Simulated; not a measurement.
**Be: response to strain**

Be is deformed so: zz strain of +2 %. What stress and forces result, by LAPW, PAW and all-electron datasets made for the crystal?

Method: DFT PBE, scalar-relativistic.

### Step 1. Starting point

The structure is tetragonal, space group P4_2/mnm (No. 136). The conventional cell has a = 3.747 Å, b = 3.747 Å, c = 2.281 Å, α = 90.00°, β = 90.00°, γ = 90.00°. Be (site symmetry m2m) has 11 Be at 2.15 to 2.28 Å as nearest neighbours.

As a file:

```xyz
4
Lattice="3.7468 0.0000 0.0000 0.0000 3.7468 0.0000 0.0000 0.0000 2.2813" Properties=species:S:1:pos:R:3 pbc="T T T"
Be    1.1143    1.1143    0.0000
Be    2.6325    2.6325    0.0000
Be    0.7591    2.9877    1.1406
Be    2.9877    0.7591    1.1406
```

Atoms are numbered in the order of the input: Be1, Be2, Be3, Be4.

### Step 2. The deformed structure

Space group P4_2/mnm before, P4_2/mnm after.

### Step 3. LAPW, all electrons

The input, input.yaml:

```yaml
crystal:
  lattice:
    - [3.746814, 0.0, 0.0]
    - [0.0, 3.746814, 0.0]
    - [0.0, 0.0, 2.3269056]
  atoms:
    - { symbol: Be, position: [0.297408, 0.297408, 0.0] }
    - { symbol: Be, position: [0.702592, 0.702592, 0.0] }
    - { symbol: Be, position: [0.202592, 0.797408, 0.5] }
    - { symbol: Be, position: [0.797408, 0.202592, 0.5] }
kpoints:
  mp_grid: { grid: [9, 9, 14] }
  band_path:
    path:
      - [0.0, 0.0, 0.0]
      - [0.0, 0.5, 0.0]
      - [0.5, 0.5, 0.0]
      - [0.0, 0.0, 0.0]
      - [0.0, 0.0, 0.5]
      - [0.0, 0.5, 0.5]
      - [0.5, 0.5, 0.5]
      - [0.0, 0.0, 0.5]
      - [0.0, 0.5, 0.0]
    npoints: 5
scf:
  occupations: { method: fermi_dirac, width: 0.05 }
hamiltonian:
  xc: pbe
  pseudopotentials: { kind: all_electron, lapw: { basis_error: 0.001 } }
output:
  forces: true
  stress: true
  eigenvalues: true
```

Launch:

```bash
dft run input.yaml --threads 1 --pin off --max-ram 6144MiB --backend cpu --events-out ev --progress --plain --runs-dir out
```

Output, shortened:

```text
LAPW: plane waves up to 6.434 Å⁻¹, error target 1.0e-3 eV per atom; small_component_spin mean_spin; Be in spheres of 1.073 Å, 4 of its electrons in bands, Dirac shells []
[...]
Pseudopotentials: kind: all_electron
Pseudopotential: Be, LAPW, valence charge 4, Koelling and Harmon's equation, gaussian nucleus
Functional definition: PBE
[...]
Crystal: 4 atoms, lattice volume = 32.667 Å³
Basis set: ecut = 157.7304037526527 eV, 145 PW (Γ), exchange–correlation at level 2
Bands: 12, of which v1, the nominal top of the filled ones, is band 8 counted from 1 (7 counted from 0)
Symmetry: 16 space group operations
Space group: P42/mnm (ITA 136), of the structure as read, at distance tolerance 3.2e-5 Å
k-points: 120 of 1134
[...]
SCF iter   1: F=—  HF=-1607.459849 eV  |F-HF|=—  |Δ(HF+E_count)|=         —  Δρ=1.46e-2  dr2=6.98e-2  ethr=4.37e-4  ⟨swp⟩=2.7  Hψ=13262  notcnv=0
[...]
the basis was enlarged: its passes take 80.3 KiB over the memory plan, 1 of 1 planned eigensolver slots
SCF iter   5: F=-1607.420592 eV  HF=-1607.420592 eV  |F-HF|=5.23e-10  |Δ(HF+E_count)|=   9.49e-8  Δρ=2.21e-6  dr2=1.07e-9  ethr=1.26e-8  ⟨swp⟩=2.0  Hψ=3373  notcnv=0
[...]
NSCF: frozen V_eff on 41 k-points
SCF converged after 5 iterations
Free energy (F): -1607.420592 eV
[...]
E sigma→0 (E₀):  -1607.418791 eV
Entropy (-TS):   -0.003602 eV (-0.900 meV/atom)
Fermi energy:    8.151780 eV
[...]
--- Forces (eV/Å), atoms counted from 1 ---
  atom   1  Be    -0.04341662    -0.04341662    -0.00000000
  atom   2  Be     0.04341662     0.04341662     0.00000000
  atom   3  Be     0.04341662    -0.04341662     0.00000000
  atom   4  Be    -0.04341662     0.04341662    -0.00000000
[...]
--- Stress (GPa, compression-positive) ---
       -1.020976      -0.000000       0.000000
       -0.000000      -1.020976       0.000000
        0.000000       0.000000      -5.282273
  P = ⅓ Tr σ = -2.4414 GPa (-24.414 kbar)
--- Band table (eV; the first three rows and the last of 120) ---
  k-point 0: bands = ["-91.8440", "-91.8206", "-91.8206", "-91.8117", "-2.8655", "3.3799", "3.9518", "7.2883", "7.2883", "13.1688", "13.1688", "15.6780"]
[...]
```

It took 6.4 s on 1 thread of Intel Xeon Platinum 8375C at 2.90GHz (Ice Lake), shared host; peak memory 0.29 GiB.

This run gives: pressure -2.44 GPa; no gap; largest force 0.061 eV/Å.

### Step 4. Frozen-core PAW

The input, input.yaml:

```yaml
crystal:
  lattice:
    - [3.746814, 0.0, 0.0]
    - [0.0, 3.746814, 0.0]
    - [0.0, 0.0, 2.3269056]
  atoms:
    - { symbol: Be, position: [0.297408, 0.297408, 0.0] }
    - { symbol: Be, position: [0.702592, 0.702592, 0.0] }
    - { symbol: Be, position: [0.202592, 0.797408, 0.5] }
    - { symbol: Be, position: [0.797408, 0.202592, 0.5] }
kpoints:
  mp_grid: { grid: [9, 9, 14] }
scf:
  occupations: { method: fermi_dirac, width: 0.05 }
hamiltonian:
  xc: pbe
  pseudopotentials: { kind: paw }
output:
  forces: true
  stress: true
  eigenvalues: true
  efg: { contact_densities: true }
```

Launch:

```bash
dft run input.yaml --threads 1 --pin off --max-ram 6144MiB --backend cpu --events-out ev --progress --plain --runs-dir out
```

Output, shortened:

```text
[...]
Pseudopotentials: kind: paw
Pseudopotential: Be, paw, valence charge 2, recommended cutoff 420 eV (normal)
[... 1 set-up line as earlier in the session ...]
[...]
Crystal: 4 atoms, lattice volume = 32.667 Å³
Basis set: ecut = 420 eV, 615 PW (Γ), exchange–correlation on 54×54×32 points (8 copies of the dense FFT grid, shifted against one another)
Bands: 8, of which v1, the nominal top of the filled ones, is band 4 counted from 1 (3 counted from 0)
[... 2 set-up lines as earlier in the session ...]
k-points: 120 of 1134
[...]
SCF iter   1: F=—  HF=-370.829267 eV  |F-HF|=—  |Δ(HF+E_count)|=         —  Δρ=1.29e-3  dr2=3.51e-4  ethr=1.77e-3  ⟨swp⟩=5.7  Hψ=7028  notcnv=0
[...]
       -0.000000      -0.997103       0.000000
        0.000000       0.000000      -5.264656
  P = ⅓ Tr σ = -2.4196 GPa (-24.196 kbar)
--- PAW observables at the nuclei: V_zz in 10²¹ V/m², potentials from the cell's mean, atoms counted from 1 ---
  atom   1  Be V_zz =    +0.131311   η = 0.7110   by run symmetry: allowed
            electrostatic potential = -242.195709 V   contact ρ = 238.540701 e/Å³
  atom   2  Be V_zz =    +0.131311   η = 0.7110   by run symmetry: allowed
            electrostatic potential = -242.195709 V   contact ρ = 238.540701 e/Å³
  atom   3  Be V_zz =    +0.131311   η = 0.7110   by run symmetry: allowed
            electrostatic potential = -242.195709 V   contact ρ = 238.540701 e/Å³
  atom   4  Be V_zz =    +0.131311   η = 0.7110   by run symmetry: allowed
            electrostatic potential = -242.195709 V   contact ρ = 238.540701 e/Å³
--- Band table (eV; the first three rows and the last of 120) ---
  k-point 0: bands = ["-3.3414", "2.9050", "3.4765", "6.8130", "6.8130", "12.6906", "12.6906", "15.2007"]
[...]
```

Wall time 1.8 s (1 thread of Intel Xeon Platinum 8375C at 2.90GHz (Ice Lake), shared host); peak memory 0.35 GiB.

In short: pressure -2.42 GPa; no gap; largest force 0.061 eV/Å; Vzz Be1 0.13 (η = 0.71) (10²¹ V/m²).

### Step 5. All-electron PAW on datasets made for the crystal

input.yaml, as its differences from that of step 4:

```diff
@@ -16,3 +16,3 @@
   xc: pbe
-  pseudopotentials: { kind: paw }
+  pseudopotentials: { kind: all_electron, datasets: crystal }
 output:
```

Launch:

```bash
dft run input.yaml --threads 1 --pin off --max-ram 6144MiB --backend cpu --events-out ev --progress --plain --runs-dir out
```

Output, shortened:

```text
[...]
band count auto-derived: 9 (N_el = 8.0; filled up to band 4; 8 by the electrons, moments and atoms)
[...]
[... 1 set-up line as earlier in the session ...]
Pseudopotential: Be, paw, valence charge 2, recommended cutoff 240 eV (normal), Koelling and Harmon's equation, gaussian nucleus
[... 1 set-up line as earlier in the session ...]
[...]
Crystal: 4 atoms, lattice volume = 32.667 Å³
Basis set: ecut = 240 eV, 265 PW (Γ), exchange–correlation on 40×40×24 points (8 copies of the dense FFT grid, shifted against one another)
Bands: 9, of which v1, the nominal top of the filled ones, is band 4 counted from 1 (3 counted from 0)
[... 2 set-up lines as earlier in the session ...]
k-points: 120 of 1134
[...]
SCF iter   1: F=—  HF=-1606.932038 eV  |F-HF|=—  |Δ(HF+E_count)|=         —  Δρ=2.39e-2  dr2=1.06e-1  ethr=1.31e-3  ⟨swp⟩=3.9  Hψ=7399  notcnv=0
[...]
       -1.027392      -0.000000       0.000000
       -0.000000      -1.027392       0.000000
        0.000000       0.000000      -5.295105
  P = ⅓ Tr σ = -2.4500 GPa (-24.500 kbar)
--- PAW observables at the nuclei: V_zz in 10²¹ V/m², potentials from the cell's mean, atoms counted from 1 ---
  atom   1  Be V_zz =    +0.134676   η = 0.7144   by run symmetry: allowed
            electrostatic potential = -242.219219 V   contact ρ = 238.572541 e/Å³
  atom   2  Be V_zz =    +0.134676   η = 0.7144   by run symmetry: allowed
            electrostatic potential = -242.219219 V   contact ρ = 238.572541 e/Å³
  atom   3  Be V_zz =    +0.134676   η = 0.7144   by run symmetry: allowed
            electrostatic potential = -242.219219 V   contact ρ = 238.572541 e/Å³
  atom   4  Be V_zz =    +0.134676   η = 0.7144   by run symmetry: allowed
            electrostatic potential = -242.219219 V   contact ρ = 238.572541 e/Å³
--- Band table (eV; the first three rows and the last of 120) ---
  k-point 0: bands = ["-2.8656", "3.3798", "3.9515", "7.2882", "7.2882", "13.1684", "13.1684"]
[...]
```

It took 4.7 s on 1 thread of Intel Xeon Platinum 8375C at 2.90GHz (Ice Lake), shared host; peak memory 0.37 GiB.

Read from it: pressure -2.45 GPa; no gap; largest force 0.061 eV/Å; Vzz Be1 0.13 (η = 0.71) (10²¹ V/m²).

### Step 6. Stress and forces compared

Stress (GPa, compression positive):

| method | xx | yy | zz | yz | xz | xy |
| --- | --- | --- | --- | --- | --- | --- |
| LAPW | -1.02 | -1.02 | -5.28 | 0.00 | 0.00 | 0.00 |
| PAW | -1.00 | -1.00 | -5.26 | 0.00 | 0.00 | 0.00 |
| crystal datasets | -1.03 | -1.03 | -5.30 | 0.00 | 0.00 | 0.00 |

Forces (eV/Å):

| atom | LAPW x | LAPW y | LAPW z | PAW x | PAW y | PAW z | crystal datasets x | crystal datasets y | crystal datasets z |
| --- | --- | --- | --- | --- | --- | --- | --- | --- | --- |
| Be1 | -0.043 | -0.043 | 0.000 | -0.043 | -0.043 | 0.000 | -0.043 | -0.043 | 0.000 |
| Be2 | 0.043 | 0.043 | 0.000 | 0.043 | 0.043 | 0.000 | 0.043 | 0.043 | 0.000 |
| Be3 | 0.043 | -0.043 | 0.000 | 0.043 | -0.043 | 0.000 | 0.043 | -0.043 | 0.000 |
| Be4 | -0.043 | 0.043 | 0.000 | -0.043 | 0.043 | 0.000 | -0.043 | 0.043 | 0.000 |

| method | pressure (GPa) | largest force (eV/Å) | Vzz Be1 (10²¹ V/m²) | SCF cycles, all passes |
| --- | --- | --- | --- | --- |
| LAPW | -2.44 | 0.061 | – | 5 |
| PAW | -2.42 | 0.061 | 0.13 | 6 |
| crystal datasets | -2.45 | 0.061 | 0.13 | 5 |

### Step 7. Summary of results

```
                                 quantity                                              value
                                 pressure  LAPW -2.44, PAW -2.42, crystal datasets -2.45 GPa
largest shear or deviatoric stress (LAPW)                                           2.84 GPa
```

**Reading.** The largest part of the stress beyond the pressure is 2.84 GPa in size, in the zz component; the atoms are carried along and not relaxed. No run of the undeformed cell stands beside it, so the pressure holds what the given cell had before the change. PAW: stress within 0.02 GPa of LAPW, forces within 1 meV/Å. Crystal datasets: stress within 0.01 GPa of LAPW, forces within 1 meV/Å.
